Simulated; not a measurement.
# Cs: energies, forces and stress near the listed structure

A set of self-consistent runs on Cs under moves of single atoms, further strains and shifts, swapped elements, other functionals, to map its energy surface near the listed cell.

Computed with an electronic-structure code (DFT PBE, scalar-relativistic, plane waves, PAW, unless a step's input says otherwise).

### Step 1. Starting point

The structure is orthorhombic, space group Pnma (No. 62). Conventional cell: a = 10.367 Å, b = 8.238 Å, c = 5.444 Å, α = 90.00°, β = 90.00°, γ = 90.00°.

Structure file:

```cif
data_structure
_symmetry_space_group_name_H-M 'P 1'
_symmetry_Int_Tables_number 1
_cell_length_a 10.3672
_cell_length_b 8.2377
_cell_length_c 5.4440
_cell_angle_alpha 90.000
_cell_angle_beta 90.000
_cell_angle_gamma 90.000
_cell_volume 464.93
loop_
_atom_site_label
_atom_site_type_symbol
_atom_site_fract_x
_atom_site_fract_y
_atom_site_fract_z
_atom_site_occupancy
Cs1 Cs 0.13189 0.75000 0.83923 1
Cs2 Cs 0.63189 0.75000 0.66077 1
Cs3 Cs 0.86811 0.25000 0.16077 1
Cs4 Cs 0.36811 0.25000 0.33923 1
```

The structure comes from the Materials Project (structure only).

### Step 2. One element swapped, cell strained: Cs → K, first probe

The change: K takes all sites of Cs, and lengths are scaled by 0.899 as a first guess of the size; strain xx, yy, zz, yz, xz, xy = -2.1, -5.0, +2.4, +0.0, +0.0, +0.0 %; atoms moved by 0.10 Å root mean square, at most 0.10 Å.

File input.yaml:

```yaml
crystal:
  lattice:
    - [9.1241566293, 0.0, 0.0]
    - [0.0, 7.0374464978, 0.0]
    - [0.0, 0.0, 5.0146927577]
  atoms:
    - { symbol: K, position: [0.1298267189, 0.75, 0.8571760618] }
    - { symbol: K, position: [0.6298267189, 0.75, 0.6428239382] }
    - { symbol: K, position: [0.8701732811, 0.25, 0.1428239382] }
    - { symbol: K, position: [0.3701732811, 0.25, 0.3571760618] }
basis:
  ecutwfc: 420
kpoints:
  mp_grid: { grid: [2, 4, 4] }
hamiltonian:
  xc: pbe
scf:
  occupations: { method: gaussian, width: 0.1 }
output:
  forces: true
  stress: true
  eigenvalues: true
```

Run with:

```sh
$ dft run input.yaml --threads 1 --pin off --max-ram 1331MiB --backend cpu --events-out ev --progress --plain --runs-dir out
```

Standard output, cut to the lines that bear on the results:

```text
[...]
SCF converged after 6 iterations
Free energy (F): -6150.990300 eV
[...]
E sigma→0 (E₀):  -6150.976828 eV
Entropy (-TS):   -0.026945 eV (-6.736 meV/atom)
Fermi energy:    1.505914 eV
[...]
--- Forces (eV/Å), atoms counted from 1 ---
  atom   1  K      0.02866720     0.00000000    -0.02615111
  atom   2  K      0.02866720     0.00000000     0.02615111
  atom   3  K     -0.02866720     0.00000000     0.02615111
  atom   4  K     -0.02866720     0.00000000    -0.02615111
[...]
--- Stress (GPa, compression-positive) ---
       -0.135356       0.000000       0.000000
        0.000000      -0.123215       0.000000
        0.000000       0.000000      -0.337266
  P = ⅓ Tr σ = -0.1986 GPa (-1.986 kbar)
--- Band table (eV; the first three rows and the last of 18) ---
  k-point 0: bands = ["-30.7864", "-30.7835", "-30.7826", "-30.7823", "-14.2985", "-14.2883", "-14.2810", "-14.2708", "-14.2615", "-14.2604", "-14.2529", "-14.2515", "-14.2419", "-14.2412", "-14.2400", "-14.2397", "-0.6188", "1.2706", "1.3069", "2.2362", "2.5340", "3.4699"]
[...]
```

It took 7.1 s on 1 thread of an Arm CPU, shared host; peak memory 0.45 GiB.

### Step 3. Substitution of an element, cell strained: Cs → K

input.yaml, as its differences from that of step 2:

```diff
@@ -13,3 +13,3 @@
 kpoints:
-  mp_grid: { grid: [2, 4, 4] }
+  mp_grid: { grid: [6, 6, 8] }
 hamiltonian:
```

Run with:

```sh
$ dft run input.yaml --threads 1 --pin off --max-ram 1331MiB --backend cpu --events-out ev --progress --plain --runs-dir out
```

Standard output, cut to the lines that bear on the results:

```text
Warning: RAYON_NUM_THREADS=1 ignored (pool sized by the plan → 1); use --threads N
[...]
Pseudopotentials: kind: paw
Pseudopotential: K, paw, valence charge 9, recommended cutoff 420 eV (normal), K.paw
Functional definition: PBE
[...]
Crystal: 4 atoms, lattice volume = 321.997 Å³
Basis set: ecut = 420 eV, 6313 PW (Γ), exchange–correlation on 128×96×72 points (8 copies of the dense FFT grid, shifted against one another)
Bands: 22, of which v1, the nominal top of the filled ones, is band 18 counted from 1 (17 counted from 0)
Symmetry: 8 space group operations
Space group: Pnma (ITA 62), of the structure as read, at distance tolerance 6.9e-5 Å
k-points: 80 of 288
[...]
SCF iter   1: F=—  HF=-6151.068053 eV  |F-HF|=—  |Δ(HF+E_count)|=         —  Δρ=3.71e-4  dr2=3.98e-4  ethr=1.77e-3  ⟨swp⟩=6.3  Hψ=9246  notcnv=0
[...]
SCF iter   6: F=-6151.069096 eV  HF=-6151.069096 eV  |F-HF|=7.47e-9  |Δ(HF+E_count)|=   2.00e-7  Δρ=1.82e-6  dr2=1.70e-8  ethr=2.78e-10  ⟨swp⟩=6.4  Hψ=7086  notcnv=0
[...]
SCF converged after 6 iterations
Free energy (F): -6151.069096 eV
[...]
E sigma→0 (E₀):  -6151.061275 eV
Entropy (-TS):   -0.015643 eV (-3.911 meV/atom)
Fermi energy:    1.419471 eV
[...]
--- Forces (eV/Å), atoms counted from 1 ---
  atom   1  K      0.02871664     0.00000000    -0.02755260
  atom   2  K      0.02871664     0.00000000     0.02755260
  atom   3  K     -0.02871664     0.00000000     0.02755260
  atom   4  K     -0.02871664    -0.00000000    -0.02755260
[...]
--- Stress (GPa, compression-positive) ---
       -0.126715       0.000000       0.000000
        0.000000      -0.093166       0.000000
        0.000000       0.000000      -0.446769
  P = ⅓ Tr σ = -0.2222 GPa (-2.222 kbar)
--- Band table (eV; the first three rows and the last of 80) ---
  k-point 0: bands = ["-30.7895", "-30.7867", "-30.7857", "-30.7854", "-14.3014", "-14.2916", "-14.2841", "-14.2738", "-14.2650", "-14.2634", "-14.2556", "-14.2543", "-14.2449", "-14.2437", "-14.2430", "-14.2429", "-0.6193", "1.2702", "1.3062", "2.2362", "2.5330", "3.4688"]
[...]
```

Wall time 25 s (1 thread of an Arm CPU, shared host); peak memory 0.68 GiB.

### Step 4. A change within a subgroup

Against the listed cell: strain xx, yy, zz, yz, xz, xy = +2.1, +3.4, +2.7, +0.8, -1.0, +0.3 %; atoms moved by 0.15 Å root mean square, at most 0.19 Å.

File input.yaml:

```yaml
crystal:
  lattice:
    - [10.5826151043, 0.0318272579, -0.10367185]
    - [0.0252898649, 8.51922461, 0.0625244542]
    - [-0.05443964, 0.0413196868, 5.590352192]
  atoms:
    - { symbol: Cs, position: [0.1401188396, 0.7505779086, 0.8328152722] }
    - { symbol: Cs, position: [0.6389506347, 0.7647192103, 0.6842995117] }
    - { symbol: Cs, position: [0.8598811604, 0.2494220914, 0.1671847278] }
    - { symbol: Cs, position: [0.3610493653, 0.2352807897, 0.3157004883] }
basis:
  ecutwfc: 420
kpoints:
  mp_grid: { grid: [4, 6, 8] }
hamiltonian:
  xc: pbe
scf:
  occupations: { method: gaussian, width: 0.1 }
output:
  forces: true
  stress: true
  eigenvalues: true
```

Run with:

```sh
$ dft run input.yaml --threads 1 --pin off --max-ram 1331MiB --backend cpu --events-out ev --progress --plain --runs-dir out
```

Standard output, cut to the lines that bear on the results:

```text
Warning: RAYON_NUM_THREADS=1 ignored (pool sized by the plan → 1); use --threads N
[...]
[... 1 set-up line as earlier in the session ...]
Pseudopotential: Cs, paw, valence charge 9, recommended cutoff 420 eV (normal), Cs.paw
[... 1 set-up line as earlier in the session ...]
[...]
Crystal: 4 atoms, lattice volume = 503.922 Å³
Basis set: ecut = 420 eV, 9855 PW (Γ), exchange–correlation on 144×120×80 points (8 copies of the dense FFT grid, shifted against one another)
Bands: 22, of which v1, the nominal top of the filled ones, is band 18 counted from 1 (17 counted from 0)
Symmetry: 2 space group operations
Space group: P-1 (ITA 2), of the structure as read, at distance tolerance 8.0e-5 Å
k-points: 100 of 192
[...]
SCF iter   1: F=—  HF=-22683.022435 eV  |F-HF|=—  |Δ(HF+E_count)|=         —  Δρ=4.41e-4  dr2=4.63e-3  ethr=1.77e-3  ⟨swp⟩=6.9  Hψ=10742  notcnv=0
[...]
SCF iter   7: F=-22683.022956 eV  HF=-22683.022956 eV  |F-HF|=2.12e-8  |Δ(HF+E_count)|=   9.08e-8  Δρ=1.81e-6  dr2=5.32e-8  ethr=2.78e-10  ⟨swp⟩=10.0  Hψ=11773  notcnv=0
[...]
SCF converged after 7 iterations
Free energy (F): -22683.022956 eV
[...]
E sigma→0 (E₀):  -22683.009827 eV
Entropy (-TS):   -0.026258 eV (-6.565 meV/atom)
Fermi energy:    1.861896 eV
[...]
--- Forces (eV/Å), atoms counted from 1 ---
  atom   1  Cs    -0.01184254    -0.01934336    -0.01142133
  atom   2  Cs    -0.01147306    -0.04425453    -0.00354233
  atom   3  Cs     0.01184254     0.01934336     0.01142133
  atom   4  Cs     0.01147306     0.04425453     0.00354233
[...]
--- Stress (GPa, compression-positive) ---
       -0.064883      -0.001435       0.004818
       -0.001435      -0.115119      -0.021633
        0.004818      -0.021633      -0.138658
  P = ⅓ Tr σ = -0.1062 GPa (-1.062 kbar)
--- Band table (eV; the first three rows and the last of 100) ---
  k-point 0: bands = ["-22.0548", "-22.0509", "-22.0491", "-22.0490", "-8.9117", "-8.9036", "-8.9013", "-8.8590", "-8.8439", "-8.8383", "-8.8317", "-8.8291", "-8.8148", "-8.8144", "-8.8096", "-8.8053", "0.2723", "1.7549", "1.8804", "2.0397", "2.8333", "2.9138"]
[...]
```

It took 85 s on 1 thread of an Arm CPU, shared host; peak memory 1.1 GiB.

### Step 5. One atom moved

Against the listed cell: atom 1 (Cs) moved by 0.23 Å.

File input.yaml:

```yaml
crystal:
  lattice:
    - [10.367185, 0.0, 0.0]
    - [0.0, 8.237741, 0.0]
    - [0.0, 0.0, 5.443964]
  atoms:
    - { symbol: Cs, position: [0.131887, 0.7773133132, 0.839231] }
    - { symbol: Cs, position: [0.631887, 0.75, 0.660769] }
    - { symbol: Cs, position: [0.868113, 0.25, 0.160769] }
    - { symbol: Cs, position: [0.368113, 0.25, 0.339231] }
basis:
  ecutwfc: 420
kpoints:
  mp_grid: { grid: [4, 6, 8] }
hamiltonian:
  xc: pbe
scf:
  occupations: { method: gaussian, width: 0.1 }
output:
  forces: true
  stress: true
  eigenvalues: true
```

Run with:

```sh
$ dft run input.yaml --threads 1 --pin off --max-ram 1331MiB --backend cpu --events-out ev --progress --plain --runs-dir out
```

Standard output, cut to the lines that bear on the results:

```text
Warning: RAYON_NUM_THREADS=1 ignored (pool sized by the plan → 1); use --threads N
[...]
[... 3 set-up lines as earlier in the session ...]
[...]
Crystal: 4 atoms, lattice volume = 464.926 Å³
Basis set: ecut = 420 eV, 9099 PW (Γ), exchange–correlation on 144×120×80 points (8 copies of the dense FFT grid, shifted against one another)
Bands: 22, of which v1, the nominal top of the filled ones, is band 18 counted from 1 (17 counted from 0)
Symmetry: 1 space group operations
Space group: P1 (ITA 1), of the structure as read, at distance tolerance 7.7e-5 Å
k-points: 100 of 192 (time reversal used)
[...]
SCF iter   1: F=—  HF=-22683.032184 eV  |F-HF|=—  |Δ(HF+E_count)|=         —  Δρ=3.83e-4  dr2=2.10e-3  ethr=1.77e-3  ⟨swp⟩=6.8  Hψ=10764  notcnv=0
[...]
SCF iter   7: F=-22683.032956 eV  HF=-22683.032956 eV  |F-HF|=9.25e-9  |Δ(HF+E_count)|=   4.20e-8  Δρ=1.45e-6  dr2=2.71e-8  ethr=2.78e-10  ⟨swp⟩=9.0  Hψ=11467  notcnv=0
[...]
SCF converged after 7 iterations
Free energy (F): -22683.032956 eV
[...]
E sigma→0 (E₀):  -22683.019137 eV
Entropy (-TS):   -0.027638 eV (-6.909 meV/atom)
Fermi energy:    2.187411 eV
[...]
--- Forces (eV/Å), atoms counted from 1 ---
  atom   1  Cs     0.00448866    -0.07292751    -0.01267991
  atom   2  Cs     0.00443642    -0.00359331     0.01122022
  atom   3  Cs    -0.00871916     0.03648779     0.01248972
  atom   4  Cs    -0.00020588     0.04003301    -0.01102959
[...]
--- Stress (GPa, compression-positive) ---
        0.065283      -0.001083      -0.001280
       -0.001083       0.052122       0.014276
       -0.001280       0.014276      -0.009993
  P = ⅓ Tr σ = 0.0358 GPa (0.358 kbar)
--- Band table (eV; the first three rows and the last of 100) ---
  k-point 0: bands = ["-21.6817", "-21.6751", "-21.6742", "-21.6726", "-8.5647", "-8.5456", "-8.5372", "-8.4854", "-8.4817", "-8.4630", "-8.4615", "-8.4511", "-8.4328", "-8.4316", "-8.4248", "-8.4213", "0.5180", "2.1043", "2.1742", "2.3428", "3.2786", "3.3086"]
[...]
```

Wall time 1.7 min (1 thread of an Arm CPU, shared host); peak memory 1 GiB.

Sizes of the forces (eV/Å): Cs1 0.07, Cs2 0.01, Cs3 0.04, Cs4 0.04.

### Step 6. Another functional, on a distorted cell: LDA

What differs from the listed cell: strain xx, yy, zz, yz, xz, xy = +5.9, -2.8, +6.5, +0.0, +0.0, +0.0 %; atoms moved by 0.25 Å root mean square, at most 0.25 Å.

File input.yaml:

```yaml
crystal:
  lattice:
    - [10.9838251638, 0.0, 0.0]
    - [0.0, 8.0098027065, 0.0]
    - [0.0, 0.0, 5.7987471339]
  atoms:
    - { symbol: Cs, position: [0.1245970611, 0.75, 0.8830047733] }
    - { symbol: Cs, position: [0.6245970611, 0.75, 0.6169952267] }
    - { symbol: Cs, position: [0.8754029389, 0.25, 0.1169952267] }
    - { symbol: Cs, position: [0.3754029389, 0.25, 0.3830047733] }
basis:
  ecutwfc: 420
kpoints:
  mp_grid: { grid: [4, 6, 8] }
hamiltonian:
  xc: lda
scf:
  occupations: { method: gaussian, width: 0.1 }
output:
  forces: true
  stress: true
  eigenvalues: true
```

Run with:

```sh
$ dft run input.yaml --threads 1 --pin off --max-ram 1331MiB --backend cpu --events-out ev --progress --plain --runs-dir out
```

Standard output:

```text
Warning: RAYON_NUM_THREADS=1 ignored (pool sized by the plan → 1); use --threads N
Engine: dft, aarch64-unknown-linux-gnu
[... 2 set-up lines as earlier in the session ...]
Functional definition: SPW92
  exchange = slater_x
  correlation = pw_c
Crystal: 4 atoms, lattice volume = 510.164 Å³
Basis set: ecut = 420 eV, 9997 PW (Γ)
Bands: 22, of which v1, the nominal top of the filled ones, is band 18 counted from 1 (17 counted from 0)
[... 1 set-up line as earlier in the session ...]
Space group: Pnma (ITA 62), of the structure as read, at distance tolerance 8.0e-5 Å
k-points: 60 of 192
Non-local potential: Cs, projectors of the file, l = 0: 3, l = 1: 2, l = 2: 2, l = 3: 2
PAW form: soft (Blöchl's): semilocal exchange-correlation on the pseudo side does not see the compensation charge
PAW frozen core: Cs, regenerated for the run's functional, and the local potential with it (the file was generated under x = pbe(κ = 0.804, μ = 0.2195149727645171), c = pbe(β = 0.06672455060314922))
PAW one-centre angular grid: Cs, 194 points (default); XC on 64 Gauss nodes
Initial density: superposition of atomic densities (neutral atoms: chi_scale 0, normalization atom), corrected by the library's trained network
Initial wavefunctions: pseudopotential atomic-orbital guess
Functional: x = slater, c = lda
SCF iter   1: F=—  HF=-22019.217001 eV  |F-HF|=—  |Δ(HF+E_count)|=         —  Δρ=1.66e-3  dr2=9.39e-3  ethr=1.77e-3  ⟨swp⟩=7.2  Hψ=6569  notcnv=0
preconditioner: auto → Kerker (q_TF=auto, 1.754 Å⁻¹)  [metal: Δε(μ)=0.020 eV  Ē_g=1.235 eV  σ=0.100 eV  W_gap=0.11  n_scr=44 (ndim 8)  ℏωp=3.3 eV  f_vac=0.000  D(μ)=4.97/eV (n_scr^D=16)]
SCF iter   2: F=—  HF=-22019.213205 eV  |F-HF|=—  |Δ(HF+E_count)|=   3.80e-3  Δρ=9.26e-4  dr2=3.40e-3  ethr=2.61e-5  ⟨swp⟩=2.1  Hψ=2892  notcnv=0
SCF iter   3: F=—  HF=-22019.213200 eV  |F-HF|=—  |Δ(HF+E_count)|=   5.31e-6  Δρ=1.71e-4  dr2=3.99e-4  ethr=9.44e-6  ⟨swp⟩=2.2  Hψ=2320  notcnv=0
SCF iter   4: F=—  HF=-22019.213298 eV  |F-HF|=—  |Δ(HF+E_count)|=   9.80e-5  Δρ=8.40e-5  dr2=1.05e-4  ethr=1.11e-6  ⟨swp⟩=2.4  Hψ=1937  notcnv=0
SCF iter   5: F=—  HF=-22019.213308 eV  |F-HF|=—  |Δ(HF+E_count)|=   9.58e-6  Δρ=3.18e-5  dr2=1.09e-5  ethr=2.91e-7  ⟨swp⟩=2.9  Hψ=2201  notcnv=0
SCF iter   6: F=—  HF=-22019.213271 eV  |F-HF|=—  |Δ(HF+E_count)|=   3.63e-5  Δρ=5.83e-6  dr2=4.18e-7  ethr=3.02e-8  ⟨swp⟩=2.9  Hψ=2417  notcnv=0
```

Run time: 46 s. Hardware: 1 thread of an Arm CPU, shared host.

The run hit its time limit, so its numbers aren't used.

### Step 7. Results

| step | case | energy (meV/atom) | pressure (GPa) | largest force (eV/Å) | gap on the mesh (eV) |
| --- | --- | --- | --- | --- | --- |
| 3 | substitution of an element, cell strained: Cs → K | n/a | -0.2 | 0.04 | 0.00 |
| 4 | a change within a subgroup | +0.0 | -0.1 | 0.05 | 0.00 |
| 5 | one atom moved | -2.3 | 0.0 | 0.07 | 0.00 |
| 6 | another functional, on a distorted cell: LDA | timeout |  |  |  |

Energies are counted from step 4, with the smearing taken to zero. Other atoms or functionals have another zero of energy (n/a). A gap of 0.00 means none on the mesh at this level.

What this shows: Among the distorted cells of the listed formula and level the largest force, 0.07 eV/Å, acts on Cs1 in step 5. The distorted cells of the listed formula and level show no gap on the mesh.
